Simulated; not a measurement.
Program: an electronic-structure code.

Input:

```yaml
crystal:
  lattice:
    - [-3.211812, -1.854341, 6.250838]
    - [3.211812, -1.854341, 6.250838]
    - [0.0, 3.708682, 6.250838]
  atoms:
    - { symbol: Mo, position: [0.0, 0.0, 0.0] }
    - { symbol: S, position: [0.25, 0.25, 0.25] }
    - { symbol: S, position: [0.417, 0.417, 0.417] }
    - { symbol: Mo, position: [0.5, 0.5, 0.0] }
    - { symbol: S, position: [0.75, 0.75, 0.25] }
    - { symbol: S, position: [0.917, 0.917, 0.417] }
    - { symbol: Mo, position: [0.5, 0.0, 0.5] }
    - { symbol: S, position: [0.75, 0.25, 0.75] }
    - { symbol: S, position: [0.917, 0.417, 0.917] }
    - { symbol: Mo, position: [0.0, 0.5, 0.5] }
    - { symbol: S, position: [0.25, 0.75, 0.75] }
    - { symbol: S, position: [0.417, 0.917, 0.917] }
basis:
  ecutwfc: 420.0
kpoints:
  mp_grid: { grid: [3, 3, 3] }
hamiltonian:
  xc: pbe
  dispersion: d3bj
  pseudopotentials: { kind: paw, paw: { folder: soft_1 } }
scf:
  occupations: { method: fermi_dirac, width: 0.36 }
  lower_state_search: "off"
  max_iter: 52
md:
  timestep: 3.0
  n_steps: 25
  ensemble: nvt_langevin
  temperature: 300.0
  initial_velocities: maxwell_boltzmann
  seed: 538061
  friction: 0.02
  dt: 0.5
```

Run as:

```bash
$ dft run input.yaml --threads 2 --pin off --max-ram 5120MiB --backend cpu --events-out ev --progress --plain --runs-dir out
```

Q: Does this input run?

A: The input was rejected before any iteration.

```
Error: YAML parse error: error: line 39 column 3: unknown field `dt`, expected one of timestep, n_steps, ensemble, temperature, temperature_schedule, friction, pressure, stress_2d, fix_cell, beads, quantum_up_to, nose_hoover, initial_velocities, initial_site_velocities, seed, constraints, density_extrapolation, masses
  --> <input>:39:3
   |
37 |   seed: 538061
38 |   friction: 0.02
39 |   dt: 0.5
   |   ^ unknown field `dt`, expected one of timestep, n_steps, ensemble, temperature, temperature_schedule, friction, pressure, stress_2d, fix_cell, beads, quantum_up_to, nose_hoover, initial_velocities, initial_site_velocities, seed, constraints, density_extrapolation, masses
40 | checkpoint: { write: ck, compress: false, write_wavefunctions: fals…
```

The PBE-D3(BJ) dynamics run behind this (12 atoms in its input) lasted 0.03 s of wall time on 2 threads of Intel Xeon Platinum 8259CL (Skylake/Cascade Lake). The host was shared, and the program was a development build.
